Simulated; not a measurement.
# C: a line through an energy map

How does the energy of C (P6_3/mmc, No. 194; 4 atoms in the cell) vary with equal normal strain along x, y and z, at amplitude of mode 4 (531 cm⁻¹) = 0.000 Å?

A COD entry behind a cell of this session may itself be a prediction, so a difference from it is no test against experiment.

Method: DFT LDA, scalar-relativistic, plane waves, PAW.

10 further runs of the same task are left out: 10 set aside as unsound or not needed.

### Step 1. The system as given

Symmetry: P6_3/mmc, No. 194, hexagonal system. The conventional cell has a = 2.483 Å, b = 2.483 Å, c = 4.136 Å, α = 90.00°, β = 90.00°, γ = 120.00°. C (site symmetry 3m) has 4 C at 1.52 to 1.55 Å as nearest neighbours.

As a file:

```
C
1.0
     2.48311    0.00000    0.00000
    -1.24155    2.15043    0.00000
     0.00000    0.00000    4.13591
C
4
Cartesian
  0.0000 1.4336 0.2598
  1.2416 0.7168 2.3278
  0.0000 1.4336 1.8081
  1.2416 0.7168 3.8761
```

It is the result of an earlier relaxation at this level (volume 5.52 Å³/atom; gap on the mesh: 3.03 eV).

### Step 2. What is varied

The energy is mapped over a normal mode and a strain (zone-centre modes of the cell shown) (x along [1 0 0], y along [1 2 0], z along [0 0 1] of the conventional cell).

- amplitude of mode 4 (531 cm⁻¹), largest displacement in the unstrained cell: 11 values from −0.060 to 0.060 Å
- equal normal strain along x, y and z: 7 values from −2.50 to 2.50 %

Nothing else is relaxed (the pattern is fixed in fractional coordinates). Energies count from the relaxed high-symmetry cell. Points are written as (first, second).

The modes come from a phonon run on the reference cell, made beforehand.

The patterns, per unit of each coordinate (Å):

```csv
atom,x1,y1,z1
C1,1.000,0.000,0.000
C2,-1.000,0.000,0.000
C3,-1.000,0.000,0.000
C4,1.000,0.000,0.000
```

### Step 3. Point (0.000 Å, −2.50 %)

input.yaml reads:

```yaml
crystal:
  lattice:
    - [2.4210287597, 0.0, 0.0]
    - [-1.2105143798, 2.0966724092, 0.0]
    - [0.0, 0.0, 4.0325138034]
  atoms:
    - { symbol: C, position: [0.3333333333, 0.6666666667, 0.0628256308] }
    - { symbol: C, position: [0.6666666667, 0.3333333333, 0.5628256308] }
    - { symbol: C, position: [0.3333333333, 0.6666666667, 0.4371743692] }
    - { symbol: C, position: [0.6666666667, 0.3333333333, 0.9371743692] }
basis:
  ecutwfc: 520.0
kpoints:
  mp_grid: { grid: [12, 12, 6] }
hamiltonian:
  xc: lda
  pseudopotentials: { kind: paw, paw: { folder: soft_1 } }
scf:
  occupations: { method: gaussian, width: 0.05 }
output:
  forces: true
  stress: true
  eigenvalues: true
  write_density: true
  write_potential: true
  elf: true
  volumetric_format: npy
```

Command:

```bash
$ dft run input.yaml --threads 1 --pin off --max-ram 2048MiB --backend cpu --events-out ev --progress --plain --runs-dir out
```

What it wrote, cut to the lines that bear on the results:

```text
Warning: <dir> the record states the generating functional pbe (its physics header spells it `PBE`), which answers neither for hamiltonian.xc's functional nor for the lda family's — results may be inconsistent (PPs are generated against a specific XC)
Warning: RAYON_NUM_THREADS=1 ignored (pool sized by the plan → 1); use --threads N
[...]
Pseudopotentials: kind: paw
Pseudopotential: C, paw, valence charge 4, recommended cutoff 420 eV (normal), <dir>
Functional definition: SPW92
[...]
Crystal: 4 atoms, lattice volume = 20.469 Å³
Basis set: ecut = 520 eV, 549 PW (Γ)
Bands: 12, of which v1, the nominal top of the filled ones, is band 8 counted from 1 (7 counted from 0)
Symmetry: 24 space group operations
Space group: P63/mmc (ITA 194), of the structure as read, at distance tolerance 2.7e-5 Å
k-points: 76 of 864
[...]
SCF iter   1: F=—  HF=-973.469900 eV  |F-HF|=—  |Δ(HF+E_count)|=         —  Δρ=1.67e-1  dr2=4.00e0  ethr=3.10e-3  ⟨swp⟩=5.6  Hψ=5173  notcnv=0
[...]
SCF iter   6: F=-971.696084 eV  HF=-971.696084 eV  |F-HF|=8.82e-11  |Δ(HF+E_count)|=   1.00e-8  Δρ=2.10e-6  dr2=2.77e-10  ethr=2.86e-10  ⟨swp⟩=5.9  Hψ=4684  notcnv=0
[...]
SCF converged after 6 iterations
Free energy (F): -971.696084 eV
[...]
E sigma→0 (E₀):  -971.696084 eV
Fermi energy:    16.742625 eV
[...]
--- Forces (eV/Å), atoms counted from 1 ---
  atom   1  C     -0.00000000    -0.00000000     0.10151381
  atom   2  C      0.00000000     0.00000000     0.10151381
  atom   3  C     -0.00000000    -0.00000000    -0.10151381
  atom   4  C      0.00000000     0.00000000    -0.10151381
[...]
--- Stress (GPa, compression-positive) ---
       40.573143      -0.000000      -0.000000
       -0.000000      40.573143       0.000000
       -0.000000       0.000000      41.363775
  P = ⅓ Tr σ = 40.8367 GPa (408.367 kbar)
--- Band table (eV; the first three rows and the last of 76) ---
  k-point 0: bands = ["-7.7571", "-1.5209", "0.4121", "11.9638", "11.9638", "14.7838", "15.3625", "15.3625", "20.4672", "20.4672", "20.9055", "24.9506"]
[...]
```

Run time: 2.3 s. Hardware: 1 thread of Arm Neoverse V1, shared host; peak memory 0.28 GiB.

Density in a lattice plane of the grid's cell (edges 2.42 and 4.03 Å, at 0.333 of the third edge), which holds C.

Ten even steps from ' ' (0.19 e/Å³) to '@' (1.86 e/Å³):
```
==--------++##@@@@%%%%@@%%**
--::....::==**%%@@@@@@%%##++
::..    ..::==**%%@@@@%%**--
..        ..--++##@@@@##==::
          ..::++##%%%%**==::
..        ..--++##@@%%##==::
::..    ..::==**%%@@@@%%**--
--::....::==**%%@@@@@@@@##++
==--------++##@@@@%%%%@@%%**
++==----==++##%%@@@@@@@@%%**
====--======++**######****++
----------------======------
::::::::::::................
............                
  ........                  
............                
::::::::::::................
----------------======------
==========++++**########**++
++==--====++##@@@@@@@@@@%%**
```
Columns run along the first of these edges and rows up along the second, over one cell in 14 and 20 even steps from the bottom left corner. Atoms in the plane (fractional): C at (0.67, 0.56), C at (0.67, 0.94).

ELF in the same plane.

Ten even steps from ' ' (0.04) to '@' (0.92):
```
%%**++**##%%##++..    ::**%%
**++====++****==..    ::++##
==::..::--++****++====++**++
--..    ..--**##%%@@@@%%##++
::      ..--**%%@@@@@@@@##++
--..    ..--**##%%@@@@%%##++
==::..::--++****++++++++**++
**++--==++****==::  ..::++##
%%**++++##%%##++::    ::**%%
%%##****##%%%%**--..::==##%%
%%**++**##%%%%##++====**##%%
**++++++********++====++****
==============------------==
--======--::::....    ....::
::--====--::..            ..
--======--::....        ..::
==============------------==
**++++++********++++++++****
%%**++**##%%%%##++====**%%%%
%%##****##%%%%**--....==##%%
```
Columns run along the first of these edges and rows up along the second, over one cell in 14 and 20 even steps from the bottom left corner. Atoms in the plane (fractional): C at (0.67, 0.56), C at (0.67, 0.94).

Both are smooth fields of the valence electrons: close to the nuclei they are not physical.

The highest ELF values outside the cores: 0.94 on the C–C line, 0.7 Å from C.

Energy on the map's scale: 194 meV.

### Step 4. Point (0.000 Å, −0.83 %)

input.yaml: that of step 3 with these lines changed.

```diff
@@ -2,5 +2,5 @@
   lattice:
-    - [2.4210287597, 0.0, 0.0]
-    - [-1.2105143798, 2.0966724092, 0.0]
-    - [0.0, 0.0, 4.0325138034]
+    - [2.4624966369, 0.0, 0.0]
+    - [-1.2312483185, 2.1325846443, 0.0]
+    - [0.0, 0.0, 4.101583527]
   atoms:
@@ -23,5 +23 @@
   eigenvalues: true
-  write_density: true
-  write_potential: true
-  elf: true
-  volumetric_format: npy
```

Command:

```bash
$ dft run input.yaml --threads 1 --pin off --max-ram 2048MiB --backend cpu --events-out ev --progress --plain --runs-dir out
```

What it wrote, cut to the lines that bear on the results:

```text
Warning: <dir> the record states the generating functional pbe (its physics header spells it `PBE`), which answers neither for hamiltonian.xc's functional nor for the lda family's — results may be inconsistent (PPs are generated against a specific XC)
Warning: RAYON_NUM_THREADS=1 ignored (pool sized by the plan → 1); use --threads N
[...]
[... 3 set-up lines as earlier in the session ...]
[...]
Crystal: 4 atoms, lattice volume = 21.539 Å³
Basis set: ecut = 520 eV, 573 PW (Γ)
Bands: 12, of which v1, the nominal top of the filled ones, is band 8 counted from 1 (7 counted from 0)
[... 1 set-up line as earlier in the session ...]
Space group: P63/mmc (ITA 194), of the structure as read, at distance tolerance 2.8e-5 Å
k-points: 76 of 864
[...]
SCF iter   1: F=—  HF=-973.428691 eV  |F-HF|=—  |Δ(HF+E_count)|=         —  Δρ=1.53e-1  dr2=3.57e0  ethr=3.10e-3  ⟨swp⟩=5.3  Hψ=5035  notcnv=0
[...]
SCF iter   6: F=-971.869732 eV  HF=-971.869732 eV  |F-HF|=2.04e-10  |Δ(HF+E_count)|=   5.21e-9  Δρ=3.21e-6  dr2=6.76e-10  ethr=3.87e-10  ⟨swp⟩=2.5  Hψ=2846  notcnv=0
[...]
SCF converged after 6 iterations
Free energy (F): -971.869732 eV
[...]
E sigma→0 (E₀):  -971.869732 eV
Fermi energy:    15.834386 eV
[...]
--- Forces (eV/Å), atoms counted from 1 ---
  atom   1  C      0.00000000    -0.00000000     0.03230747
  atom   2  C     -0.00000000     0.00000000     0.03230747
  atom   3  C      0.00000000    -0.00000000    -0.03230747
  atom   4  C     -0.00000000     0.00000000    -0.03230747
[...]
--- Stress (GPa, compression-positive) ---
       12.177195       0.000000       0.000000
        0.000000      12.177195       0.000000
        0.000000       0.000000      12.400340
  P = ⅓ Tr σ = 12.2516 GPa (122.516 kbar)
--- Band table (eV; the first three rows and the last of 76) ---
  k-point 0: bands = ["-8.0152", "-2.0841", "0.0487", "11.1285", "11.1285", "13.8234", "14.3604", "14.3604", "19.3798", "19.3798", "19.7742", "23.2906"]
[...]
```

Wall time 1.7 s (1 thread of Arm Neoverse V1, shared host); peak memory 0.27 GiB.

On the map this point reads 20 meV.

### Step 5. Point (0.000 Å, 0.83 %)

input.yaml: that of step 4 with these lines changed.

```diff
@@ -2,5 +2,5 @@
   lattice:
-    - [2.4624966369, 0.0, 0.0]
-    - [-1.2312483185, 2.1325846443, 0.0]
-    - [0.0, 0.0, 4.101583527]
+    - [2.5037162035, 0.0, 0.0]
+    - [-1.2518581017, 2.1682818361, 0.0]
+    - [0.0, 0.0, 4.1702396594]
   atoms:
```

Command:

```bash
$ dft run input.yaml --threads 1 --pin off --max-ram 2048MiB --backend cpu --events-out ev --progress --plain --runs-dir out
```

What it wrote, cut to the lines that bear on the results:

```text
Warning: <dir> the record states the generating functional pbe (its physics header spells it `PBE`), which answers neither for hamiltonian.xc's functional nor for the lda family's — results may be inconsistent (PPs are generated against a specific XC)
Warning: RAYON_NUM_THREADS=1 ignored (pool sized by the plan → 1); use --threads N
[...]
[... 3 set-up lines as earlier in the session ...]
[...]
Crystal: 4 atoms, lattice volume = 22.639 Å³
Basis set: ecut = 520 eV, 603 PW (Γ)
Bands: 12, of which v1, the nominal top of the filled ones, is band 8 counted from 1 (7 counted from 0)
[... 2 set-up lines as earlier in the session ...]
k-points: 76 of 864
[...]
SCF iter   1: F=—  HF=-973.234216 eV  |F-HF|=—  |Δ(HF+E_count)|=         —  Δρ=1.40e-1  dr2=3.18e0  ethr=3.10e-3  ⟨swp⟩=5.1  Hψ=4855  notcnv=0
[...]
SCF iter   6: F=-971.870551 eV  HF=-971.870551 eV  |F-HF|=8.74e-10  |Δ(HF+E_count)|=   2.81e-9  Δρ=5.81e-6  dr2=2.25e-9  ethr=5.17e-10  ⟨swp⟩=2.6  Hψ=2833  notcnv=0
[...]
SCF converged after 6 iterations
Free energy (F): -971.870551 eV
[...]
E sigma→0 (E₀):  -971.870551 eV
Fermi energy:    14.977364 eV
[...]
--- Forces (eV/Å), atoms counted from 1 ---
  atom   1  C      0.00000000    -0.00000000    -0.02904658
  atom   2  C     -0.00000000     0.00000000    -0.02904658
  atom   3  C      0.00000000    -0.00000000     0.02904658
  atom   4  C     -0.00000000     0.00000000     0.02904658
[...]
--- Stress (GPa, compression-positive) ---
      -11.039130       0.000000       0.000000
        0.000000     -11.039130      -0.000000
        0.000000      -0.000000     -11.251829
  P = ⅓ Tr σ = -11.1100 GPa (-111.100 kbar)
--- Band table (eV; the first three rows and the last of 76) ---
  k-point 0: bands = ["-8.2541", "-2.6085", "-0.2957", "10.3439", "10.3439", "12.9212", "13.4197", "13.4197", "18.3527", "18.3527", "18.7058", "21.7255"]
[...]
```

Wall time 1.8 s (1 thread of Arm Neoverse V1, shared host); peak memory 0.28 GiB.

On the map this point reads 20 meV.

(Continued in part 2 of 2.)
